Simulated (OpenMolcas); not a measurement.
# Er²⁺ among point charges: CASSCF levels and susceptibility, part 2 of 2

Aim: the splitting of the states of Er²⁺ in the field of 4 point charges, its lowest levels with spin-orbit coupling and its magnetic susceptibility.

OpenMolcas 26.06; ANO-RCC-VDZP, DKH2, active space 12 electrons in 7 orbitals (4f), orbitals: highest spin of each parity. Surroundings: 4 point charges of -2 e arranged as a tetrahedron (Td), 2.3 Å from the ion. Earlier steps stand in the parts before.

### 5 State interaction with spin-orbit coupling

Contents of a.inp:

```
&RASSI
NrOfJobIphs=2 21 27
1 2 3 4 5 6 7 8 9 10 11 12 13 14 15 16 17 18 19 20 21
1 2 3 4 5 6 7 8 9 10 11 12 13 14 15 16 17 18 19 20 21 22 23 24 25 26 27
IphNames
JOB001
JOB002
EJob
SpinOrbit
DIPRint=1.0
SOCoupling=1000.0
Subsets=2
Property=9
'ANGMOM' 1 'ANGMOM' 2 'ANGMOM' 3 'MLTPL  1' 1 'MLTPL  1' 2 'MLTPL  1' 3
'AMFI' 1 'AMFI' 2 'AMFI' 3
SOProperty=3
'ANGMOM' 1 'ANGMOM' 2 'ANGMOM' 3
```

The program printed:

```text
SPIN-FREE ENERGIES:
  (Shifted by EMIN (a.u.) =     -13077.3199405059)

 SF State       Relative EMIN(au)   Rel lowest level(eV)    D:o, cm**(-1)      L_eff

     1             0.0000000000        0.0000000000              0.0000         5.0
     2             0.0000000000        0.0000000000              0.0000         5.0
     3             0.0000000000        0.0000000000              0.0000         5.0
     4             0.0007387134        0.0201014150            162.1288         5.0
     5             0.0007387134        0.0201014150            162.1288         5.0
     6             0.0007387134        0.0201014150            162.1288         5.0
     7             0.0008302837        0.0225931716            182.2262         5.0
     8             0.0008302837        0.0225931716            182.2262         5.0
     9             0.0010432935        0.0283894628            228.9765         5.0
    10             0.0010432935        0.0283894628            228.9765         5.0
    11             0.0010432935        0.0283894628            228.9765         5.0
    12             0.0340299301        0.9260015731           7468.7064         3.0
    13             0.0340299301        0.9260015731           7468.7064         3.0
    14             0.0340299301        0.9260015731           7468.7064         3.0
    15             0.0343625914        0.9350537460           7541.7171         3.0
    16             0.0343625914        0.9350537460           7541.7171         3.0
    17             0.0343625914        0.9350537460           7541.7171         3.0
    18             0.0344467799        0.9373446339           7560.1943         3.0
    22             0.0382738480        1.0414844611           8400.1387         4.0
    23             0.0382738480        1.0414844611           8400.1387         4.0
    24             0.0382798448        1.0416476424           8401.4548         4.0
    25             0.0382798448        1.0416476424           8401.4548         4.0
    26             0.0382798448        1.0416476424           8401.4548         4.0
    27             0.0383093119        1.0424494838           8407.9221         4.0
    28             0.0394643240        1.0738789646           8661.4180         4.0
    29             0.0394643240        1.0738789646           8661.4180         4.0
    30             0.0394643240        1.0738789646           8661.4180         4.0
    31             0.1184371086        3.2228379083          25993.9408         2.0
    32             0.1184371086        3.2228379083          25993.9408         2.0
    33             0.1184371086        3.2228379083          25993.9408         2.0
    34             0.1193010889        3.2463480098          26183.5625         2.0
    35             0.1193010889        3.2463480098          26183.5625         2.0
    36             0.1432630969        3.8983874632          31442.6154         6.0
    37             0.1434070068        3.9023034515          31474.1999         6.0
    38             0.1434070068        3.9023034515          31474.1999         6.0
    39             0.1434070068        3.9023034515          31474.1999         6.0
    40             0.1436016356        3.9075995719          31516.9160         6.0
    41             0.1436016356        3.9075995719          31516.9160         6.0
    42             0.1436016356        3.9075995719          31516.9160         6.0
    43             0.1442564043        3.9254167364          31660.6212         6.0
Eigenvalues of complex Hamiltonian:
   -----------------------------------
  (Shifted by EMIN (a.u.) =     -13077.3199405059)

 SO State       Relative EMIN(au)   Rel lowest level(eV)    D:o, cm**(-1)     J-value

     1            -0.0267001733        0.0000000000              0.0000         4.2
     2            -0.0267001733        0.0000000000              0.0000         5.4
     3            -0.0266688330        0.0008528137              6.8784         4.6
     4            -0.0266688330        0.0008528137              6.8784         5.0
     5            -0.0266688330        0.0008528137              6.8784         4.8
     6            -0.0261247516        0.0156580227            126.2905         4.8
     7            -0.0260471911        0.0177685515            143.3130         5.0
     8            -0.0260471911        0.0177685516            143.3130         4.7
     9            -0.0260471911        0.0177685516            143.3130         4.7
    10            -0.0259562001        0.0202445436            163.2833         4.9
    11            -0.0259562000        0.0202445437            163.2833         4.7
    12            -0.0259562001        0.0202445437            163.2833         4.9
    13            -0.0258577352        0.0229239084            184.8938         4.8
    14             0.0020475447        0.7822652585           6309.3948         2.3
    15             0.0020475447        0.7822652586           6309.3948         3.7
    16             0.0020475447        0.7822652586           6309.3948         3.5
    17             0.0020495917        0.7823209607           6309.8441         2.9
    18             0.0020495917        0.7823209608           6309.8441         3.5
    19             0.0020789272        0.7831192187           6316.2825         3.2
    20             0.0028095762        0.8030011920           6476.6414         3.3
    21             0.0028095762        0.8030011921           6476.6414         3.2
    22             0.0028095762        0.8030011921           6476.6414         3.0
    23             0.0054839246        0.8757739195           7063.5930         4.1
    24             0.0054839246        0.8757739194           7063.5930         4.0
    25             0.0054839246        0.8757739194           7063.5930         3.9
    26             0.0058020387        0.8844302436           7133.4110         4.5
    27             0.0058020387        0.8844302435           7133.4110         3.7
    28             0.0058020387        0.8844302435           7133.4110         3.7
    29             0.0059985523        0.8897776535           7176.5408         3.3
    30             0.0059985523        0.8897776534           7176.5408         4.6
    31             0.0061159205        0.8929714050           7202.3001         3.8
    32             0.0061159206        0.8929714051           7202.3001         4.1
    33             0.0061159206        0.8929714052           7202.3001         4.1
    34             0.0256916129        1.4256531316          11498.6680         3.2
    35             0.0261476262        1.4380618848          11598.7513         1.9
    36             0.0261476262        1.4380618848          11598.7513         3.8
    37             0.0261476262        1.4380618849          11598.7513         3.6
    38             0.0263015659        1.4422507962          11632.5372         3.1
    39             0.0263015659        1.4422507961          11632.5372         3.2
    40             0.0263015659        1.4422507963          11632.5372         3.3
    41             0.0264834295        1.4471995583          11672.4516         3.5
Weights of the five most important spin-orbit-free states for each spin-orbit state.

 SO State  Total energy (au)           Spin-free states, spin, and weights
 -------------------------------------------------------------------------------------------------------
    1        -0.026700       2 1.0  0.3363    1 1.0  0.2878    3 1.0  0.1188    6 1.0  0.1052    5 1.0  0.0994
    2        -0.026700       3 1.0  0.3764    1 1.0  0.2075    2 1.0  0.1590    4 1.0  0.1313    5 1.0  0.0471
    3        -0.026669       1 1.0  0.2967    2 1.0  0.2114    3 1.0  0.1866    7 1.0  0.0699    4 1.0  0.0682
    4        -0.026669       2 1.0  0.3157    3 1.0  0.2855    1 1.0  0.0934    6 1.0  0.0781    8 1.0  0.0732
    5        -0.026669       1 1.0  0.3045    3 1.0  0.2226    2 1.0  0.1676    4 1.0  0.0731    7 1.0  0.0592
    6        -0.026125       6 1.0  0.3315    5 1.0  0.3315    4 1.0  0.3315   43 0.0  0.0055   15 1.0  0.0000
    7        -0.026047       7 1.0  0.2745    6 1.0  0.1895    4 1.0  0.1204   11 1.0  0.1124    8 1.0  0.0928
    8        -0.026047       8 1.0  0.2108    7 1.0  0.1565    5 1.0  0.1466    4 1.0  0.1296    6 1.0  0.1207
    9        -0.026047       8 1.0  0.2474    5 1.0  0.1634    4 1.0  0.1469    7 1.0  0.1199    9 1.0  0.1000
   10        -0.025956      10 1.0  0.2847    7 1.0  0.2649    9 1.0  0.1884   11 1.0  0.1031    4 1.0  0.0486
   11        -0.025956      10 1.0  0.2865    8 1.0  0.2223   11 1.0  0.1857    9 1.0  0.1041    7 1.0  0.0804
   12        -0.025956      11 1.0  0.2874    9 1.0  0.2838    8 1.0  0.1940    7 1.0  0.1087    6 1.0  0.0547
```

These steps took 18 s in all on 1 thread of Arm Neoverse N1, shared host.

States without spin-orbit coupling:

```tsv
state	degeneracy	E (cm-1)	free-ion L (%)
3T1	3	0	H (100)
3T2	3	162	H (100)
3E	2	182	H (100)
3T1	3	229	H (100)
3T1	3	7469	F (100)
3T2	3	7542	F (100)
3A2	1	7560	F (100)
1E	2	8400	G (100)
1T1	3	8401	G (100)
1A1	1	8408	G (100)
1T2	3	8661	G (100)
1T2	3	25994	D (100)
1E	2	26184	D (100)
1A1	1	31443	I (100)
1T1	3	31474	I (100)
1T2	3	31517	I (100)
1A2	1	31661	I (100)
1T2	3	31709	I (100)
1E	2	31725	I (100)
3T1	3	34536	P (100)
```

With spin-orbit coupling:

| E (cm-1) | Degeneracy | Label | 2S+1 | J | abs mJ (%) |
| --- | --- | --- | --- | --- | --- |
| 0.0 | 2 | E | 3 | 5.99 | 0 (44) |
| 6.9 | 3 | T2 | 3 | 5.99 | 1 (50) |
| 126.3 | 1 | A2 | 3 | 5.99 | 2 (69) |
| 143.3 | 3 | T2 | 3 | 5.99 | 3 (34) |
| 163.3 | 3 | T1 | 3 | 5.99 | 4 (33) |
| 184.9 | 1 | A1 | 3 | 5.99 | 4 (87) |
| 6309 | 3 | T1 | 3 | 4.00 | 1 (58) |
| 6310 | 2 | E | 3 | 4.00 | 2 (50) |
| 6316 | 1 | A1 | 3 | 3.99 | 0 (58) |
| 6477 | 3 | T2 | 3 | 4.00 | 3 (58) |
| 7064 | 3 | T1 | 3 | 4.99 | 5 (34) |
| 7133 | 3 | T2 | 3 | 4.99 | 2 (33) |
| 7177 | 2 | E | 3 | 4.99 | 2 (50) |
| 7202 | 3 | T1 | 3 | 4.99 | 3 (59) |
| 11499 | 1 | A1 | 3 | 3.99 | 0 (58) |
| 11599 | 3 | T1 | 3 | 3.99 | 1 (58) |
| 11633 | 3 | T2 | 3 | 3.99 | 3 (58) |
| 11672 | 2 | E | 3 | 3.99 | 2 (50) |
| 14499 | 3 | T2 | 3 | 3.00 | 1 (42) |
| 14515 | 3 | T1 | 3 | 2.99 | 3 (42) |
| 14543 | 1 | A2 | 3 | 3.00 | 2 (100) |
| 15856 | 3 | T2 | 3 | 2.00 | 1 (67) |
| 15873 | 2 | E | 3 | 2.00 | 2 (50) |
| 19066 | 1 | A1 | 1 | 3.99 | 0 (58) |

Powder χT (cm³ K/mol): 2.45 at 2 K, 4.66 at 5 K, 5.53 at 10 K, 5.88 at 20 K, 6.35 at 50 K, 6.78 at 100 K, 6.95 at 150 K, 7.03 at 200 K, 7.06 at 250 K, 7.08 at 300 K.

Stevens parameters of the J = 6 multiplet, 185 cm⁻¹ wide (cm⁻¹): B40 = -1.109e-02, B44 = -5.545e-02, B60 = 5.508e-05, B64 = -1.157e-03.

Orbitals of the lowest block (energies include the constant potential of the surroundings):

```tsv
shell	space	energy (hartree)	mean occupation	⟨r²⟩ (bohr²)
1s	inactive	-2118.6080	2.000	0.000535
2s	inactive	-359.7144	2.000	0.00874
2p	inactive	-318.7658	6.000	0.00712
3s	inactive	-81.5819	2.000	0.0577
3p	inactive	-68.7986	6.000	0.0580
3d	inactive	-52.3389	10.000	0.0487
4s	inactive	-15.9951	2.000	0.293
4p	inactive	-11.6802	6.000	0.330
4d	inactive	-5.6968	10.000	0.399
4f	RAS2		12.000	0.834
5s	inactive	-0.9863	2.000	1.85
5p	inactive	0.1168	6.000	2.59
```

### 6 Summary of results

The summary covers parts 1 to 2.

| quantity | value |
| --- | --- |
| method | CASSCF |
| spin-free ground state | 3T1, 3-fold in its orbital part |
| first state of the same spin within the active space | 3T2 at 162 cm⁻¹ |
| lowest level | 2-fold E, g = 0.00, 0.00, 0.00 |
| next level | 6.9 cm⁻¹ |
| χT at 300 K | 7.08 cm³ K/mol |
| effective moment at 300 K | 7.53 μB |

What this shows: The spin-free ground state (3T1) comes to 100 % from free-ion H terms and keeps the highest spin of the shell. The singlets rest on orbitals optimised for another spin in at least one step, which raises them against the optimised states. Not all states of the active space went into the spin-orbit step. Point charges carry no covalency, so the field is a model and not that of real ligands.
